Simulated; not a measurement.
# In3SbTe2: a closer look at a trial structure

Aim: for this structure of In3SbTe2, see whether it has a gap, which orbitals make up the states near it and how charge is shared, tighten the relaxation, compute its phonons and repeat the electronic structure at other levels of theory.

Method: DFT PBE, scalar-relativistic, plane waves, PAW, unless a step names another level.

### Step 1. The starting structure

Symmetry: Immm, No. 71, orthorhombic system. Conventional cell: a = 4.418 Å, b = 6.205 Å, c = 13.219 Å, α = 90.00°, β = 90.00°, γ = 90.00°. In (site symmetry mmm) has 2 Sb at 3.10 Å and 4 Te at 3.17 Å as nearest neighbours. Around In (site symmetry mm2) lie 2 Sb at 3.05 Å and 4 Te at 3.11 to 3.14 Å. Sb (site symmetry mmm) is surrounded by 6 In at 3.05 to 3.10 Å. Around Te (site symmetry mm2) lie 6 In at 3.11 to 3.17 Å.

Structure file:

```cif
data_structure
_symmetry_space_group_name_H-M 'P 1'
_symmetry_Int_Tables_number 1
_cell_length_a 7.6280
_cell_length_b 7.6280
_cell_length_c 7.6280
_cell_angle_alpha 146.335
_cell_angle_beta 132.003
_cell_angle_gamma 59.903
_cell_volume 181.17
loop_
_atom_site_label
_atom_site_type_symbol
_atom_site_fract_x
_atom_site_fract_y
_atom_site_fract_z
_atom_site_occupancy
In1 In 0.00000 0.00000 0.00000 1
In2 In 0.65928 0.65928 0.00000 1
In3 In 0.34072 0.34072 0.00000 1
Sb1 Sb 0.50000 0.00000 0.50000 1
Te1 Te 0.17218 0.67218 0.50000 1
Te2 Te 0.82782 0.32782 0.50000 1
```

At a tolerance of 0.05 Å it has space group Immm (No. 71); it has 30.20 Å³/atom, an uncorrected energy of -0.21 eV/atom over the elements.

### Step 2. Static run: bands, density of states and charges

Input file input.yaml:

```yaml
crystal:
  lattice:
    - [-2.2089006949, 3.1024155624, 6.6092717383]
    - [2.2089006949, -3.1024155624, 6.6092717383]
    - [2.2089006949, 3.1024155624, -6.6092717383]
  atoms:
    - { symbol: In, position: [0.0, 0.0, 0.0] }
    - { symbol: In, position: [0.659280219, 0.659280219, 0.0] }
    - { symbol: In, position: [0.340719781, 0.340719781, 0.0] }
    - { symbol: Sb, position: [0.5, 0.0, 0.5] }
    - { symbol: Te, position: [0.1721787482, 0.6721787482, 0.5] }
    - { symbol: Te, position: [0.8278212518, 0.3278212518, 0.5] }
basis:
  ecutwfc: 420
kpoints:
  mp_grid: { grid: [10, 10, 10] }
  band_path:
    path:
      - [[0.0, 0.0, 0.0], [0.5, 0.5, -0.5], [0.27792449, 0.72207551, -0.27792449]]
      - [[-0.27792449, 0.27792449, 0.27792449], [0.0, 0.0, 0.0], [0.30508492, -0.30508492, 0.30508492]]
      - [[0.69491508, 0.30508492, -0.30508492], [0.5, 0.5, -0.5]]
      - [[0.0, 0.0, 0.0], [0.0, 0.5, 0.0], [0.25, 0.25, 0.25], [0.5, 0.0, 0.0], [0.0, 0.0, 0.0], [0.0, 0.0, 0.5], [0.25, 0.25, 0.25]]
    npoints: 14
hamiltonian:
  xc: pbe
scf:
  occupations: { method: gaussian, width: 0.1 }
  n_extra_bands: 15
output:
  forces: true
  stress: true
  eigenvalues: true
  populations: true
  dos: { projected: true, de: 0.02, nscf_kmesh: { grid: [12, 12, 12] } }
  bader: true
  write_density: true
  write_potential: true
  elf: true
  volumetric_format: npy
```

On the command line:

```
> dft run input.yaml --threads 1 --pin off --max-ram 2560MiB --backend cpu --events-out ev --progress --plain --runs-dir out
```

The program printed:

```text
Warning: RAYON_NUM_THREADS=1 ignored (pool sized by the plan → 1); use --threads N
scf.n_extra_bands = 15 over 43 filled bands (N_el = 86.0): the run solves 58 bands
Engine: dft, x86_64-unknown-linux-gnu
Pseudopotentials: kind: paw
Pseudopotential: In, paw, valence charge 13, recommended cutoff 420 eV (normal), In.paw
Pseudopotential: Sb, paw, valence charge 15, recommended cutoff 420 eV (normal), Sb.paw
Pseudopotential: Te, paw, valence charge 16, recommended cutoff 420 eV (normal), Te.paw
Functional definition: PBE
  parameter kappa = 0.804
  parameter beta = 0.06672455060314922
  exchange = pbe_x(kappa = kappa, mu = beta*pi^2/3)
  correlation = pbe_c(beta = beta)
Crystal: 6 atoms, lattice volume = 181.171 Å³
Basis set: ecut = 420 eV, 3599 PW (Γ), exchange–correlation on 108×108×108 points (8 copies of the dense FFT grid, shifted against one another)
Bands: 58, of which v1, the nominal top of the filled ones, is band 43 counted from 1 (42 counted from 0)
Symmetry: 8 space group operations
Space group: Immm (ITA 71), of the structure as read, at distance tolerance 5.7e-5 Å
k-points: 171 of 1000
Non-local potential: In, projectors of the file, l = 0: 2, l = 1: 2, l = 2: 2, l = 3: 2
Non-local potential: Sb, projectors of the file, l = 0: 2, l = 1: 2, l = 2: 2, l = 3: 2
Non-local potential: Te, projectors of the file, l = 0: 2, l = 1: 2, l = 2: 2, l = 3: 2
PAW form: soft (Blöchl's): semilocal exchange-correlation on the pseudo side does not see the compensation charge
PAW one-centre angular grid: In, 590 points (default); XC on 64 Gauss nodes
PAW one-centre angular grid: Sb, 590 points (default); XC on 64 Gauss nodes
PAW one-centre angular grid: Te, 590 points (default); XC on 64 Gauss nodes
Initial density: superposition of atomic densities (neutral atoms: chi_scale 0, normalization atom), corrected by the library's trained network
Initial wavefunctions: pseudopotential atomic-orbital guess
Functional: x = pbe(κ = 0.804, μ = 0.2195149727645171), c = pbe(β = 0.06672455060314922)
SCF iter   1: F=—  HF=-37239.238580 eV  |F-HF|=—  |Δ(HF+E_count)|=         —  Δρ=1.18e-3  dr2=6.67e-3  ethr=1.77e-3  ⟨swp⟩=7.2  Hψ=42211  notcnv=0  defer=582
preconditioner: auto → Kerker (q_TF=auto, 2.410 Å⁻¹)  [metal: Δε(μ)=0.020 eV  Ē_g=14.583 eV  σ=0.100 eV  W_gap=0.11  n_scr=38 (ndim 8)  ℏωp=20.6 eV  f_vac=0.008  D(μ)=1.77/eV (n_scr^D=6)]
SCF iter   2: F=—  HF=-37239.232801 eV  |F-HF|=—  |Δ(HF+E_count)|=   5.78e-3  Δρ=8.37e-4  dr2=2.89e-3  ethr=7.76e-6  ⟨swp⟩=2.0  Hψ=16674  notcnv=0  defer=644
SCF iter   3: F=—  HF=-37239.232563 eV  |F-HF|=—  |Δ(HF+E_count)|=   2.37e-4  Δρ=4.20e-4  dr2=3.73e-4  ethr=3.36e-6  ⟨swp⟩=2.0  Hψ=13362  notcnv=0  defer=644
SCF iter   4: F=—  HF=-37239.232521 eV  |F-HF|=—  |Δ(HF+E_count)|=   4.20e-5  Δρ=2.49e-4  dr2=8.18e-5  ethr=4.34e-7  ⟨swp⟩=2.0  Hψ=10073  notcnv=0  defer=644
SCF iter   5: F=—  HF=-37239.232438 eV  |F-HF|=—  |Δ(HF+E_count)|=   8.38e-5  Δρ=4.40e-5  dr2=6.08e-6  ethr=9.51e-8  ⟨swp⟩=2.0  Hψ=14186  notcnv=0  defer=644
SCF iter   6: F=—  HF=-37239.232441 eV  |F-HF|=—  |Δ(HF+E_count)|=   3.30e-6  Δρ=3.13e-5  dr2=1.35e-6  ethr=7.08e-9  ⟨swp⟩=2.0  Hψ=10679  notcnv=0  defer=644
SCF iter   7: F=—  HF=-37239.232441 eV  |F-HF|=—  |Δ(HF+E_count)|=   1.66e-7  Δρ=9.20e-6  dr2=1.44e-7  ethr=1.57e-9  ⟨swp⟩=2.0  Hψ=13160  notcnv=0  defer=644
SCF iter   8: F=-37239.232441 eV  HF=-37239.232441 eV  |F-HF|=1.56e-9  |Δ(HF+E_count)|=   4.85e-9  Δρ=1.79e-6  dr2=7.94e-9  ethr=1.16e-10  ⟨swp⟩=17.7  Hψ=80939  notcnv=0
SCF 1 converged in 8 iterations: F = -37239.232441 eV  dr2 = 7.94e-9
NSCF: frozen V_eff on 158 k-points
NSCF: frozen V_eff on 280 k-points
SCF converged after 8 iterations
Free energy (F): -37239.232441 eV
Harris-Foulkes:  -37239.232441 eV  (|F-HF|=1.56e-9)
Internal energy: -37239.223508 eV  (E = F + TS)
E sigma→0 (E₀):  -37239.227975 eV
Entropy (-TS):   -0.008932 eV (-1.489 meV/atom)
Fermi energy:    9.078085 eV
--- Per-component energies (eV) ---
  E_band       = -797.757478
  E_kinetic    = 1291.406750
  E_local      = -7524.558114  (includes V_loc(G=0)·N_el)
  E_nonlocal   = 842.597889
  E_hartree    = 3676.842881
  E_xc         = -1032.591492
  E_vxc        = -601.630406  (∫ρ·V_xc dr)
  E_paw        = -26361.477418  (= ΣΔE_a)
  E_vpaw       = -2159.265982  (= ΣTr[D̂ρ^β])
  E_aug_tail   = -0.000275  (compensation charges beyond the density's cutoff)
  E_ewald      = -8131.443730
  E_smearing   = -0.008932  (= −TS)
  E_closure    = 0.000000  (closes the sum)
  Σ components = -37239.232441   (vs F -37239.232441, Δ=0.00e0)
--- Forces (eV/Å), atoms counted from 1 ---
  atom   1  In     0.00000000     0.00000000     0.00000000
  atom   2  In     0.00000000    -0.00000000    -0.00204839
  atom   3  In    -0.00000000     0.00000000     0.00204839
  atom   4  Sb     0.00000000     0.00000000     0.00000000
  atom   5  Te    -0.00000000     0.00000000    -0.00315205
  atom   6  Te     0.00000000    -0.00000000     0.00315205
  max |Σ_I F_I| component: 4.34e-19 eV/Å
--- Stress (GPa, compression-positive) ---
       -0.000599      -0.000000      -0.000000
       -0.000000      -0.001106       0.000000
       -0.000000       0.000000       0.004502
  P = ⅓ Tr σ = 0.0009 GPa (0.009 kbar)
--- Band table (eV; the first three rows and the last of 171) ---
  k-point 0: bands = ["-27.6489", "-27.6487", "-27.6450", "-27.6440", "-27.6434", "-27.6431", "-27.6427", "-27.6427", "-27.6406", "-27.6406", "-19.5269", "-19.5234", "-19.5175", "-19.5135", "-19.5133", "-5.5695", "-5.5293", "-5.4807", "-5.4660", "-5.4507", "-5.4462", "-5.4444", "-5.4395", "-5.4370", "-5.4314", "-5.4276", "-5.4271", "-5.4100", "-5.3766", "-5.3688", "-2.8348", "-1.5596", "-0.0877", "3.4121", "3.5408", "4.9670", "5.3850", "7.0050", "7.3796", "7.4613", "8.0265", "8.1417", "8.2873", "8.5083", "8.9639", "13.1612", "13.1901", "13.4062", "13.7121", "14.5497", "14.6572", "14.6686", "14.8763", "14.9380", "14.9912", "15.4425", "15.6910", "15.9620"]
  k-point 1: bands = ["-27.6489", "-27.6487", "-27.6449", "-27.6441", "-27.6433", "-27.6431", "-27.6428", "-27.6427", "-27.6406", "-27.6405", "-19.5268", "-19.5235", "-19.5175", "-19.5136", "-19.5130", "-5.5661", "-5.5310", "-5.4830", "-5.4689", "-5.4501", "-5.4457", "-5.4448", "-5.4400", "-5.4365", "-5.4338", "-5.4266", "-5.4253", "-5.4080", "-5.3758", "-5.3695", "-2.7598", "-1.5663", "-0.0699", "3.3647", "3.4895", "5.2595", "5.6844", "6.3402", "6.4583", "6.8285", "8.1155", "8.1271", "8.8985", "9.5404", "9.5583", "12.1156", "12.1446", "13.7811", "13.8709", "13.9377", "14.3942", "14.6631", "14.9873", "15.0716", "15.2194", "15.4483", "15.5404", "15.8160"]
  k-point 2: bands = ["-27.6487", "-27.6486", "-27.6449", "-27.6443", "-27.6433", "-27.6430", "-27.6429", "-27.6427", "-27.6404", "-27.6403", "-19.5265", "-19.5237", "-19.5174", "-19.5137", "-19.5123", "-5.5570", "-5.5359", "-5.4886", "-5.4761", "-5.4513", "-5.4485", "-5.4414", "-5.4398", "-5.4387", "-5.4314", "-5.4272", "-5.4207", "-5.4028", "-5.3747", "-5.3720", "-2.5488", "-1.5842", "-0.0168", "3.3378", "3.4638", "5.0639", "5.5388", "5.7589", "6.1747", "6.5914", "8.1688", "8.1706", "9.5826", "9.8651", "10.0276", "11.6798", "11.8882", "12.9566", "12.9656", "13.0247", "14.5279", "14.7483", "15.0380", "15.1565", "15.4335", "15.7202", "15.8336", "16.3034"]
  k-point 170: bands = ["-27.6490", "-27.6486", "-27.6449", "-27.6440", "-27.6435", "-27.6431", "-27.6427", "-27.6426", "-27.6409", "-27.6403", "-19.5269", "-19.5234", "-19.5175", "-19.5135", "-19.5133", "-5.6048", "-5.4978", "-5.4881", "-5.4640", "-5.4575", "-5.4550", "-5.4407", "-5.4353", "-5.4313", "-5.4284", "-5.4270", "-5.4253", "-5.4047", "-5.3732", "-5.3683", "-2.5498", "-1.9449", "-0.3403", "4.4050", "4.4427", "4.5830", "5.3952", "6.3568", "6.4139", "6.7469", "7.3176", "8.1871", "9.0188", "10.5136", "10.9796", "11.6258", "11.6313", "11.8826", "12.0434", "12.2607", "13.6105", "14.3302", "15.5333", "15.7640", "15.7654", "16.0979", "16.3084", "16.3497"]
--- Löwdin populations: 6 sites ---
  site symbol       q [e]
     0     In     13.0383
     1     In     13.0421
     2     In     13.0421
     3     Sb     14.9285
     4     Te     15.9149
     5     Te     15.9149
  spilling = 0.001386 (of n_electrons = 86.000000)
--- Bader charges: 6 sites ---
  site symbol  charge [e]  shift [e]
     0     In      0.5317     0.0000
     1     In      0.5663     0.0000
     2     In      0.5663     0.0000
     3     Sb     -0.4367     0.0000
     4     Te     -0.6138     0.0000
     5     Te     -0.6137     0.0000
  estimated error of the sums over rays = 4.7e-4 e
```

It took 3.9 min on 1 thread of Intel Xeon Platinum 8488C (Sapphire Rapids), shared host; peak memory 2.1 GiB.

Per atom:

```tsv
atom	Löwdin electrons	Bader charge (e)	Bader volume (Å³)
In1	13.04	+0.53	25.0
In2	13.04	+0.57	23.9
In3	13.04	+0.57	23.9
Sb4	14.93	-0.44	34.4
Te5	15.91	-0.61	37.0
Te6	15.91	-0.61	37.0
```

bands.tsv at the labelled points (eV, zero at the Fermi level; the bands nearest the Fermi level):

| point | band 40 | band 41 | band 42 | band 43 | band 44 | band 45 | band 46 | band 47 |
| --- | --- | --- | --- | --- | --- | --- | --- | --- |
| Γ | -1.62 | -1.05 | -0.94 | -0.79 | -0.57 | -0.11 | 4.08 | 4.11 |
| X | -2.33 | -1.76 | -0.89 | -0.06 | 1.44 | 1.90 | 2.55 | 2.55 |
| F2 | -2.87 | -2.18 | -1.95 | -1.87 | -1.06 | 0.42 | 3.28 | 3.39 |
| Σ0 | -2.87 | -2.18 | -1.95 | -1.87 | -1.06 | 0.42 | 3.28 | 3.39 |
| Γ | -1.62 | -1.05 | -0.94 | -0.79 | -0.57 | -0.11 | 4.08 | 4.11 |
| Y0 | -1.27 | -0.84 | -0.55 | -0.46 | 1.37 | 1.59 | 2.35 | 2.49 |
| U0 | -1.27 | -0.84 | -0.55 | -0.46 | 1.37 | 1.59 | 2.35 | 2.49 |
| X | -2.33 | -1.76 | -0.89 | -0.06 | 1.44 | 1.90 | 2.55 | 2.55 |
| Γ | -1.62 | -1.05 | -0.94 | -0.79 | -0.57 | -0.11 | 4.08 | 4.11 |
| R | -2.65 | -2.45 | -2.29 | -1.86 | -0.04 | 0.48 | 3.11 | 3.22 |
| W | -1.61 | -1.38 | -1.38 | 0.52 | 0.91 | 1.60 | 2.03 | 2.25 |
| S | -1.32 | -0.80 | -0.49 | 0.10 | 0.46 | 1.59 | 2.23 | 2.27 |
| Γ | -1.62 | -1.05 | -0.94 | -0.79 | -0.57 | -0.11 | 4.08 | 4.11 |
| T | -2.76 | -0.78 | -0.63 | 0.44 | 1.35 | 1.54 | 2.26 | 2.27 |
| W | -1.61 | -1.38 | -1.38 | 0.52 | 0.91 | 1.60 | 2.03 | 2.25 |

Counts of states by energy window (eV from the Fermi level), total and by projection:

```
from  to  total  In 5s  In 5p  Sb 5p  Te 5p
  -8  -7   0.00   0.00   0.00   0.00   0.00
  -7  -6   0.78   0.37   0.02   0.12   0.25
  -6  -5   3.52   1.71   0.18   0.44   1.00
  -5  -4   1.83   0.57   0.28   0.19   0.60
  -4  -3   2.69   0.30   0.79   0.29   1.21
  -3  -2   4.15   0.22   1.09   0.56   2.17
  -2  -1   4.42   0.29   0.86   0.98   2.15
  -1   0   2.61   0.40   0.48   0.71   0.93
   0   1   2.65   0.79   0.62   0.45   0.65
   1   2   1.44   0.38   0.42   0.25   0.25
   2   3   3.29   0.08   2.39   0.09   0.19
   3   4   4.34   0.15   2.33   0.21   0.46
   4   5   4.76   0.13   2.15   0.27   0.64
   5   6   4.37   0.08   1.78   0.38   0.51
```

A further 66 or so states lie below the table's range.

The maps below are laid out on this run's own conventional cell (a, b, c = 4.418, 6.205, 13.219 Å).

Density in a lattice plane of the grid's cell (edges 4.42 and 13.22 Å, at 0.000 of the third edge), which holds In and Sb and Te.

Ten even steps from ' ' (0.05 e/Å³) to '@' (22.27 e/Å³):
```
..              
                
      ..++..    
      ..==..    
                
..              
++..          ..
                
        ..      
      ::@@::    
        ..      
                
++..          ..
..              
                
      ..==..    
      ..++..    
                
..              
++..          ..
```
Columns run along the first of these edges and rows up along the second, over one cell in 8 and 20 even steps from the bottom left corner. Atoms in the plane (fractional): In at (0.00, 0.00), In at (0.00, 0.66), In at (0.00, 0.34), Sb at (0.50, 0.50), Te at (0.50, 0.17), Te at (0.50, 0.83).

ELF in the same plane.

Ten even steps from '0' (0.00) to '9' (0.63):
```
24357534
33898983
15940495
15950595
33898983
13344433
01332331
44588854
35853585
15610165
35853585
44588854
01332331
13344433
33898983
15950595
15940495
33898983
24357534
01321231
```
Columns run along the first of these edges and rows up along the second, over one cell in 8 and 20 even steps from the bottom left corner. Atoms in the plane (fractional): In at (0.00, 0.00), In at (0.00, 0.66), In at (0.00, 0.34), Sb at (0.50, 0.50), Te at (0.50, 0.17), Te at (0.50, 0.83).

Both are smooth fields of the valence electrons: close to the nuclei they are not physical.

Outside the cores ELF peaks at 0.67 on the Te–In line, 1.3 Å from Te; 0.66 beside Te, off the lines to its neighbours, 1.3 Å from Te; 0.60 on the Sb–In line, 1.4 Å from Sb.

(Continued in part 2 of 3.)
